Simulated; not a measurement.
# W₃N₄: a line through a two-coordinate scan, part 2 of 2

Aim: follow the energy of W3N4 (Pm-3m, No. 221; 7 atoms in the cell) along one coordinate, normal strain along z, with the other held at engineering shear strain xz = −7.0 %.

DFT PBEsol, scalar-relativistic, plane waves, PAW. The steps go on from the part before.

## 8. Point (−7.0 %, 1.75 %)

File input.yaml:

```yaml
crystal:
  lattice:
    - [4.1802152799, 0.0, -0.1463075348]
    - [0.0, 4.1802152799, 0.0]
    - [-0.1463075348, 0.0, 4.2533690473]
  atoms:
    - { symbol: W, position: [0.5, 0.5, 0.0] }
    - { symbol: W, position: [0.0, 0.5, 0.5] }
    - { symbol: W, position: [0.5, 0.0, 0.5] }
    - { symbol: "N", position: [0.5, 0.5, 0.5] }
    - { symbol: "N", position: [0.5, 0.0, 0.0] }
    - { symbol: "N", position: [0.0, 0.5, 0.0] }
    - { symbol: "N", position: [0.0, 0.0, 0.5] }
basis:
  ecutwfc: 520.0
kpoints:
  mp_grid: { grid: [10, 10, 10] }
hamiltonian:
  xc: pbesol
  pseudopotentials: { kind: paw, paw: { folder: soft_1 } }
scf:
  occupations: { method: gaussian, width: 0.15 }
output:
  forces: true
  stress: true
  eigenvalues: true
  write_density: true
  write_potential: true
  elf: true
  volumetric_format: npy
```

Started as:

```
$ dft run input.yaml --threads 4 --pin off --max-ram 8192MiB --backend cpu --events-out ev --progress --plain --runs-dir out
```

Log:

```text
[... 37 lines left out ...]
SCF 1 converged in 9 iterations: F = -32288.166708 eV  dr2 = 5.59e-9
SCF converged after 9 iterations
Free energy (F): -32288.166708 eV
Harris-Foulkes:  -32288.166708 eV  (|F-HF|=4.07e-10)
Internal energy: -32288.131961 eV  (E = F + TS)
E sigma→0 (E₀):  -32288.149334 eV
Entropy (-TS):   -0.034747 eV (-4.964 meV/atom)
Fermi energy:    18.704666 eV
--- Per-component energies (eV) ---
  E_band       = -300.188894
  E_kinetic    = 1777.714636
  E_local      = -2733.721471  (includes V_loc(G=0)·N_el)
  E_nonlocal   = 72.445483
  E_hartree    = 1073.217374
  E_xc         = -1031.694205
  E_vxc        = -991.315851  (∫ρ·V_xc dr)
  E_paw        = -25845.134244  (= ΣΔE_a)
  E_vpaw       = -571.745456  (= ΣTr[D̂ρ^β])
  E_aug_tail   = -0.000020  (compensation charges beyond the density's cutoff)
  E_ewald      = -5601.737483
  E_core_change = 0.777968  (= ΣΔE_core)
  E_smearing   = -0.034747  (= −TS)
  E_closure    = 0.000000  (closes the sum)
  Σ components = -32288.166708   (vs F -32288.166708, Δ=0.00e0)
--- Forces (eV/Å), atoms counted from 1 ---
  atom   1  W      0.00000000     0.00000000     0.00000000
  atom   2  W      0.00000000     0.00000000     0.00000000
  atom   3  W      0.00000000     0.00000000     0.00000000
  atom   4  N      0.00000000     0.00000000     0.00000000
  atom   5  N      0.00000000     0.00000000     0.00000000
  atom   6  N      0.00000000     0.00000000     0.00000000
  atom   7  N      0.00000000     0.00000000     0.00000000
  max |Σ_I F_I| component: 0.00e0 eV/Å
--- Stress (GPa, compression-positive) ---
       -2.146009       0.000000       3.613843
        0.000000      -3.452996       0.000000
        3.613843       0.000000     -11.766600
  P = ⅓ Tr σ = -5.7885 GPa (-57.885 kbar)
--- Band table (eV; the first three rows and the last of 312) ---
  k-point 0: bands = ["-56.9421", "-56.8637", "-56.8200", "-21.5995", "-21.5777", "-21.4500", "-21.0990", "-21.0395", "-21.0039", "-20.9594", "-20.9431", "-20.8326", "-0.6484", "1.6214", "2.6257", "2.7988", "12.1452", "12.3170", "12.3364", "13.0976", "13.3047", "13.4820", "14.3458", "14.6393", "14.8308", "15.2585", "15.3951", "15.5896", "16.5122", "16.7823", "16.9848", "17.5321", "17.8779", "18.3651", "18.3869", "18.5461", "20.0528", "21.3633"]
  k-point 1: bands = ["-56.9414", "-56.8633", "-56.8210", "-21.5884", "-21.5720", "-21.4436", "-21.0980", "-21.0403", "-21.0053", "-20.9684", "-20.9484", "-20.8473", "-0.5780", "1.6733", "2.6311", "2.8686", "11.8988", "12.2668", "12.2762", "13.0539", "13.1567", "13.3953", "14.0503", "14.8136", "14.8532", "14.9226", "15.4855", "15.5543", "16.1971", "16.4642", "16.6426", "17.6993", "18.2643", "18.5318", "18.5918", "19.1321", "20.3644", "21.2809"]
  k-point 2: bands = ["-56.9395", "-56.8623", "-56.8239", "-21.5579", "-21.5563", "-21.4241", "-21.0946", "-21.0430", "-21.0141", "-20.9904", "-20.9623", "-20.8872", "-0.3855", "1.8115", "2.6474", "3.0609", "11.2601", "12.1381", "12.1415", "12.8732", "12.8906", "13.1358", "13.3787", "13.8689", "15.0341", "15.0555", "15.6923", "15.9280", "16.0410", "16.0829", "16.1597", "17.6532", "18.6121", "19.0020", "19.0815", "20.2949", "20.8127", "21.0139"]
  k-point 311: bands = ["-56.9255", "-56.8694", "-56.8300", "-21.9399", "-21.4426", "-21.3531", "-21.3360", "-21.0768", "-21.0395", "-20.8508", "-20.8270", "-20.7576", "2.1830", "4.0909", "4.3352", "4.3438", "7.9018", "7.9684", "8.1276", "10.2528", "10.8061", "10.9413", "10.9735", "11.1778", "11.1814", "11.7599", "15.8783", "16.2160", "18.9692", "19.9047", "19.9961", "20.2087", "20.3085", "21.2384", "21.3367", "21.4726", "21.6798", "24.0860"]
```

It took 46 s on 4 threads of Arm Neoverse N1, shared host; peak memory 0.98 GiB.

Density in a lattice plane of the grid's cell (edges 4.18 and 4.26 Å, at 0.500 of the third edge), which holds W and N.

Ten even steps from ' ' (0.28 e/Å³) to '@' (5.74 e/Å³):
```
++++==::..    ..--##@@@@@@@@@@**--..    ..--==++
==--::....    ..::++##%%%%%%**==..      ..::--==
::....          ..::====++==--..          ....::
..                  ..........                  
                                                
......                                      ....
++++==::..          ....::::....          ..--==
%%%%##++::..      ..::--====--::..      ::==**%%
@@@@@@**--..    ..::==++++++==--..    ..--**@@@@
%%@@@@##==..  ....--++++++++++--....  ..==##@@@@
@@@@@@**--..    ..--==++++++==::..    ..--**@@@@
%%%%**==::      ..::--====--::..      ..::++##%%
++==--..          ....::::....          ..::==++
......                                      ....
                                                
..                  ..........                  
::::....          ..--==++====::..          ....
====--::..      ..==**%%%%%%##++::..    ....::--
++++==--..    ..--**@@@@@@@@@@##--..    ..::==++
++++++--....  ..--##@@@@@@@@@@##--..  ....--++++
```
Columns run along the first of these edges and rows up along the second, over one cell in 24 and 20 even steps from the bottom left corner. Atoms in the plane (fractional): W at (0.50, 1.00), W at (1.00, 0.50), N at (0.50, 0.50), N at (0.00, 0.00).

ELF in the same plane.

Ten even steps from '0' (0.04) to '9' (0.79):
```
258985236874357863369974
899985236887788752369998
999864224677776532357999
765543322333333211235677
222223322222222222222333
333322233456666543212233
777642235789999874213567
778863247998889985225788
347863259974347996236875
026763259962026995236762
357863269974347995236874
788752258998889974236887
776531247899998753224677
333221234566665433222333
233322222222222222332222
777653211233333322334556
999975323567777642246899
889996325788778863258999
247996336875347863258985
026996236862026863269962
```
Columns run along the first of these edges and rows up along the second, over one cell in 24 and 20 even steps from the bottom left corner. Atoms in the plane (fractional): W at (0.50, 1.00), W at (1.00, 0.50), N at (0.50, 0.50), N at (0.00, 0.00).

Both are smooth fields of the valence electrons: close to the nuclei they are not physical.

Maxima of ELF outside the ion cores: 0.82 in the shell around N, 0.7 Å from N.

That is 17 meV/atom from the zero.

## 9. Point (−7.0 %, 3.50 %)

Changes to input.yaml since step 8:

```diff
@@ -4,3 +4,3 @@
     - [0.0, 4.1802152799, 0.0]
-    - [-0.1463075348, 0.0, 4.2533690473]
+    - [-0.1463075348, 0.0, 4.3265228147]
   atoms:
@@ -26,5 +26 @@
   eigenvalues: true
-  write_density: true
-  write_potential: true
-  elf: true
-  volumetric_format: npy
```

Started as:

```
$ dft run input.yaml --threads 4 --pin off --max-ram 8192MiB --backend cpu --events-out ev --progress --plain --runs-dir out
```

Log, shortened:

```text
[...]
SCF converged after 9 iterations
Free energy (F): -32288.033390 eV
[...]
E sigma→0 (E₀):  -32288.016116 eV
Entropy (-TS):   -0.034548 eV (-4.935 meV/atom)
Fermi energy:    18.305343 eV
[...]
--- Forces (eV/Å), atoms counted from 1 ---
  atom   1  W     -0.00000000     0.00000000     0.00000000
  atom   2  W      0.00000000     0.00000000     0.00000000
  atom   3  W      0.00000000     0.00000000    -0.00000000
  atom   4  N      0.00000000     0.00000000     0.00000000
  atom   5  N     -0.00000000     0.00000000     0.00000000
  atom   6  N      0.00000000     0.00000000     0.00000000
  atom   7  N      0.00000000     0.00000000    -0.00000000
[...]
--- Stress (GPa, compression-positive) ---
       -4.952261      -0.000000       3.725518
       -0.000000      -6.031696      -0.000000
        3.725518      -0.000000     -21.479296
  P = ⅓ Tr σ = -10.8211 GPa (-108.211 kbar)
--- Band table (eV; the first three rows and the last of 312) ---
[...]
```

Run time: 44 s. Hardware: 4 threads of Arm Neoverse N1, shared host; peak memory 1 GiB.

Energy on the map's scale: 36 meV/atom.

## 10. The run at (−7.0 %, 5.25 %)

Changes to input.yaml since step 9:

```diff
@@ -4,3 +4,3 @@
     - [0.0, 4.1802152799, 0.0]
-    - [-0.1463075348, 0.0, 4.3265228147]
+    - [-0.1463075348, 0.0, 4.3996765821]
   atoms:
@@ -26 +26,5 @@
   eigenvalues: true
+  write_density: true
+  write_potential: true
+  elf: true
+  volumetric_format: npy
```

Started as:

```
$ dft run input.yaml --threads 4 --pin off --max-ram 8192MiB --backend cpu --events-out ev --progress --plain --runs-dir out
```

Log, shortened:

```text
Warning: <dir> the record states the generating functional pbe (its physics header spells it `PBE`), which answers neither for hamiltonian.xc's functional nor for the pbesol family's — results may be inconsistent (PPs are generated against a specific XC)
[...]
Warning: RAYON_NUM_THREADS=4 ignored (pool sized by the plan → 4); use --threads N
[...]
[... 4 set-up lines as earlier in the session ...]
[...]
Crystal: 7 atoms, lattice volume = 76.791 Å³
Basis set: ecut = 520 eV, 2067 PW (Γ), exchange–correlation on 64×64×72 points (8 copies of the dense FFT grid, shifted against one another)
Bands: 38, of which v1, the nominal top of the filled ones, is band 31 counted from 1 (30 counted from 0)
[... 1 set-up line as earlier in the session ...]
Space group: P2/m (ITA 10), of the structure as read, at distance tolerance 4.3e-5 Å
k-points: 312 of 1000
[...]
SCF iter   1: F=—  HF=-32290.716762 eV  |F-HF|=—  |Δ(HF+E_count)|=         —  Δρ=1.15e-1  dr2=1.26e1  ethr=3.10e-3  ⟨swp⟩=5.4  Hψ=47680  notcnv=0
[...]
SCF iter   9: F=-32287.832285 eV  HF=-32287.832285 eV  |F-HF|=3.60e-10  |Δ(HF+E_count)|=   2.91e-8  Δρ=3.30e-6  dr2=7.77e-9  ethr=1.61e-10  ⟨swp⟩=15.0  Hψ=87956  notcnv=0
[...]
SCF converged after 9 iterations
Free energy (F): -32287.832285 eV
[...]
E sigma→0 (E₀):  -32287.815184 eV
Entropy (-TS):   -0.034201 eV (-4.886 meV/atom)
Fermi energy:    17.911975 eV
[...]
--- Forces (eV/Å), atoms counted from 1 ---
  atom   1  W      0.00000000     0.00000000     0.00000000
  atom   2  W      0.00000000     0.00000000     0.00000000
  atom   3  W      0.00000000     0.00000000     0.00000000
  atom   4  N      0.00000000     0.00000000     0.00000000
  atom   5  N      0.00000000     0.00000000     0.00000000
  atom   6  N      0.00000000     0.00000000     0.00000000
  atom   7  N      0.00000000     0.00000000     0.00000000
[...]
--- Stress (GPa, compression-positive) ---
       -7.696499      -0.000000       3.886935
       -0.000000      -8.421708       0.000000
        3.886935       0.000000     -28.836980
  P = ⅓ Tr σ = -14.9851 GPa (-149.851 kbar)
--- Band table (eV; the first three rows and the last of 312) ---
[...]
```

It took 49 s on 4 threads of Arm Neoverse N1, shared host; peak memory 1 GiB.

That is 65 meV/atom from the zero.

## 11. Grid point (−7.0 %, 7.00 %)

Changes to input.yaml since step 10:

```diff
@@ -4,3 +4,3 @@
     - [0.0, 4.1802152799, 0.0]
-    - [-0.1463075348, 0.0, 4.3996765821]
+    - [-0.1463075348, 0.0, 4.4728303495]
   atoms:
@@ -26,5 +26 @@
   eigenvalues: true
-  write_density: true
-  write_potential: true
-  elf: true
-  volumetric_format: npy
```

Started as:

```
$ dft run input.yaml --threads 4 --pin off --max-ram 8192MiB --backend cpu --events-out ev --progress --plain --runs-dir out
```

Log, shortened:

```text
Warning: <dir> the record states the generating functional pbe (its physics header spells it `PBE`), which answers neither for hamiltonian.xc's functional nor for the pbesol family's — results may be inconsistent (PPs are generated against a specific XC)
[...]
Warning: RAYON_NUM_THREADS=4 ignored (pool sized by the plan → 4); use --threads N
[...]
[... 4 set-up lines as earlier in the session ...]
[...]
Crystal: 7 atoms, lattice volume = 78.070 Å³
Basis set: ecut = 520 eV, 2099 PW (Γ), exchange–correlation on 64×64×72 points (8 copies of the dense FFT grid, shifted against one another)
Bands: 38, of which v1, the nominal top of the filled ones, is band 31 counted from 1 (30 counted from 0)
[... 2 set-up lines as earlier in the session ...]
k-points: 312 of 1000
[...]
SCF iter   1: F=—  HF=-32290.446396 eV  |F-HF|=—  |Δ(HF+E_count)|=         —  Δρ=1.14e-1  dr2=1.27e1  ethr=3.10e-3  ⟨swp⟩=5.3  Hψ=47358  notcnv=0
[...]
SCF iter   9: F=-32287.580820 eV  HF=-32287.580820 eV  |F-HF|=3.02e-10  |Δ(HF+E_count)|=   2.89e-8  Δρ=3.61e-6  dr2=9.31e-9  ethr=1.61e-10  ⟨swp⟩=10.9  Hψ=52424  notcnv=0
[...]
SCF converged after 9 iterations
Free energy (F): -32287.580820 eV
[...]
E sigma→0 (E₀):  -32287.563352 eV
Entropy (-TS):   -0.034937 eV (-4.991 meV/atom)
Fermi energy:    17.524602 eV
[...]
--- Forces (eV/Å), atoms counted from 1 ---
  atom   1  W      0.00000000     0.00000000     0.00000000
  atom   2  W      0.00000000     0.00000000    -0.00000000
  atom   3  W     -0.00000000     0.00000000     0.00000000
  atom   4  N      0.00000000     0.00000000     0.00000000
  atom   5  N     -0.00000000     0.00000000     0.00000000
  atom   6  N      0.00000000     0.00000000     0.00000000
  atom   7  N     -0.00000000     0.00000000    -0.00000000
[...]
--- Stress (GPa, compression-positive) ---
      -10.254425      -0.000000       3.938419
       -0.000000     -10.771629      -0.000000
        3.938419      -0.000000     -34.156012
  P = ⅓ Tr σ = -18.3940 GPa (-183.940 kbar)
--- Band table (eV; the first three rows and the last of 312) ---
[...]
```

Run time: 37 s. Hardware: 4 threads of Arm Neoverse N1, shared host; peak memory 1 GiB.

That is 101 meV/atom from the zero.

## 12. What came out

The summary covers parts 1 to 2.

```
normal strain along z (%)  step  energy (meV/atom)  slope (meV/atom per %)  pressure (GPa)
                    −7.00     3                188                     −58            37.8
                    −5.25     4                104                     −39            25.9
                    −3.50     5                 50                     −23            15.9
                    −1.75     6                 20                     −11             7.4
                     0.00     7                 11                      −1             0.2
                     1.75     8                 17                       8            −5.8
                     3.50     9                 36                      14           −10.8
                     5.25    10                 65                      19           −15.0
                     7.00    11                101                      22           −18.4
```

Energies count from the relaxed crystal. Slopes come from the forces (and the stress, where the cell changes), not from differences of energies.

In words: Along the line the energy is lowest at 0.00 %, 11 meV/atom from the zero. A fit to energies and slopes at the lowest point and its two neighbours puts the minimum at 0.105 %, with a curvature of about 5.1 meV/atom per %². Divided by the reference volume, that is a stiffness of about 780 GPa for this pattern of strain. The well is lopsided: two grid steps out, the energy rises by 39 meV/atom towards smaller values and 25 meV/atom towards larger ones. The highest point computed, at −7.00 %, lies 177 meV/atom above the lowest. This is one cut through a surface in two coordinates; the map's lowest point lies off it. The runs treat W without spin-orbit coupling.
